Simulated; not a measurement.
# Ac³⁺ in [Rn]: an all-electron calculation

What are the levels of the actinium ion Ac3+, how large are its shells, and how does its energy divide?

Method: scalar-relativistic Kohn-Sham, LDA (Slater exchange, Perdew-Wang correlation), spin-polarised, spherical densities, point nucleus. Code: a radial shooting solver on a logarithmic mesh, Libxc functionals.

### 1 Starting point

```
element       : actinium (Z = 89)
charge        : +3
electrons     : 86
configuration : [Rn]
```

Outer shells as boxes (Hund's rule):

Ac³⁺
```
[Xe] core
4f [↑↓][↑↓][↑↓][↑↓][↑↓][↑↓][↑↓]
5d [↑↓][↑↓][↑↓][↑↓][↑↓]
6s [↑↓]
6p [↑↓][↑↓][↑↓]
```

In the logs a row gives level, spin channel, occupation and eigenvalue; Etot, Ekin, Encl (electron-nucleus), Eh (Hartree) and Exc are energies, all in hartree; err is the last residual, it the number of iterations.

### 2 The calculation

The run's settings:

```text
Z 89
configuration [Rn]
relativity scalar-relativistic
functional lda,pw
spin polarised
nucleus point
c 137.035999084
```

What it wrote:

```text
1s      1   1.0000       -3934.61186018
2s      1   1.0000        -727.07015310
2p      1   3.0000        -610.63778535
3s      1   1.0000        -181.90685967
3p      1   3.0000        -149.32038286
3d      1   5.0000        -119.63204130
4s      1   1.0000         -45.77861920
4p      1   3.0000         -35.12337464
4d      1   5.0000         -23.92981925
4f      1   7.0000         -11.87831855
5s      1   1.0000         -10.47240715
5p      1   3.0000          -7.24602819
5d      1   5.0000          -3.75565719
6s      1   1.0000          -2.29713751
6p      1   3.0000          -1.52363153
1s      2   1.0000       -3934.61186018
2s      2   1.0000        -727.07015310
2p      2   3.0000        -610.63778535
3s      2   1.0000        -181.90685967
3p      2   3.0000        -149.32038286
3d      2   5.0000        -119.63204130
4s      2   1.0000         -45.77861920
4p      2   3.0000         -35.12337464
4d      2   5.0000         -23.92981925
4f      2   7.0000         -11.87831855
5s      2   1.0000         -10.47240715
5p      2   3.0000          -7.24602819
5d      2   5.0000          -3.75565719
6s      2   1.0000          -2.29713751
6p      2   3.0000          -1.52363153
Etot -25689.517646427503
Ekin 29841.897151288234
Encl -64664.302936400774
Eh 9564.10743950393
Exc -431.21930081889616
err 3.2064921330074173e-09
it 15
```

### 3 Orbitals and density

Radial moments (bohr):

| level | occupation | energy (eV) | <r> | outermost maximum (interpolated) | 90 % within | nodes |
| --- | --- | --- | --- | --- | --- | --- |
| 1s | 2 | -107066 | 0.01432 | 0.00861 | 0.0264 | 0 |
| 2s | 2 | -19784.6 | 0.06019 | 0.0508 | 0.0939 | 1 |
| 2p | 6 | -16616.3 | 0.05564 | 0.0430 | 0.0910 | 0 |
| 3s | 2 | -4949.9 | 0.1553 | 0.144 | 0.228 | 2 |
| 3p | 6 | -4063.2 | 0.1588 | 0.146 | 0.238 | 1 |
| 3d | 10 | -3255.4 | 0.1443 | 0.119 | 0.223 | 0 |
| 4s | 2 | -1245.7 | 0.3378 | 0.320 | 0.483 | 3 |
| 4p | 6 | -955.76 | 0.3628 | 0.341 | 0.524 | 2 |
| 4d | 10 | -651.16 | 0.3775 | 0.345 | 0.559 | 1 |
| 4f | 14 | -323.23 | 0.3788 | 0.302 | 0.590 | 0 |
| 5s | 2 | -284.97 | 0.7134 | 0.673 | 1.01 | 4 |
| 5p | 6 | -197.17 | 0.8044 | 0.748 | 1.15 | 3 |
| 5d | 10 | -102.20 | 0.9603 | 0.857 | 1.40 | 2 |
| 6s | 2 | -62.508 | 1.585 | 1.46 | 2.25 | 5 |
| 6p | 6 | -41.460 | 1.921 | 1.73 | 2.75 | 4 |

Radial density 4πr²ρ:

| r (bohr) | 4πr²ρ (e/bohr) |
| --- | --- |
| 0.000759 | 12.86 |
| 0.00118 | 23.25 |
| 0.00183 | 40.31 |
| 0.00286 | 65.98 |
| 0.00445 | 96.68 |
| 0.00691 | 121.8 |
| 0.0107 | 125.6 |
| 0.0166 | 112.9 |
| 0.0261 | 129.0 |
| 0.0405 | 171.0 |
| 0.0628 | 149.3 |
| 0.0975 | 149.1 |
| 0.153 | 146.2 |
| 0.237 | 100.8 |
| 0.368 | 103.1 |
| 0.571 | 40.95 |
| 0.894 | 26.30 |
| 1.39 | 10.13 |
| 2.16 | 4.210 |
| 3.35 | 0.3871 |

Slater integrals of the outer shells (eV):

| integral | shells | value |
| --- | --- | --- |
| F0 | 6p, 6p | 12.739 |
| F2 | 6p, 6p | 6.999 |
| F0 | 6p, 6s | 13.832 |
| G1 | 6p, 6s | 8.706 |
| F0 | 6p, 5d | 15.480 |
| F2 | 6p, 5d | 5.237 |
| G1 | 6p, 5d | 1.649 |
| G3 | 6p, 5d | 1.548 |
| F0 | 6p, 5p | 15.846 |
| F2 | 6p, 5p | 4.431 |

X-ray form factor f at sin θ/λ (1/Å): 0.05: 85.06, 0.15: 78.74, 0.25: 70.30, 0.4: 59.46, 0.6: 48.54, 1: 33.84, 1.5: 22.94.

### 4 Results

```
                        quantity                   value
                    total energy     -25689.5176 hartree
exchange-correlation share of it                  1.68 %
                            −T/E                  1.1616
          highest occupied level          6p, -41.460 eV
    most extended occupied level  6p up, <r> = 1.92 bohr
 radius at density 0.001 e/bohr³               3.69 bohr
    maxima of the radial density                       4
         ionisation energy, NIST       45 (semi-emp.) eV
```

What this shows: 6 principal shells are occupied and 4 maxima appear in the radial density; where shells overlap, one shows as a shoulder or not at all. Relativity lifts −T/E to 1.162. The top level binds by 41.460 eV, 93 % of the NIST ionisation energy of 45 eV. 

The run behind this took 0.27 s of wall time on one thread (processor not recorded).
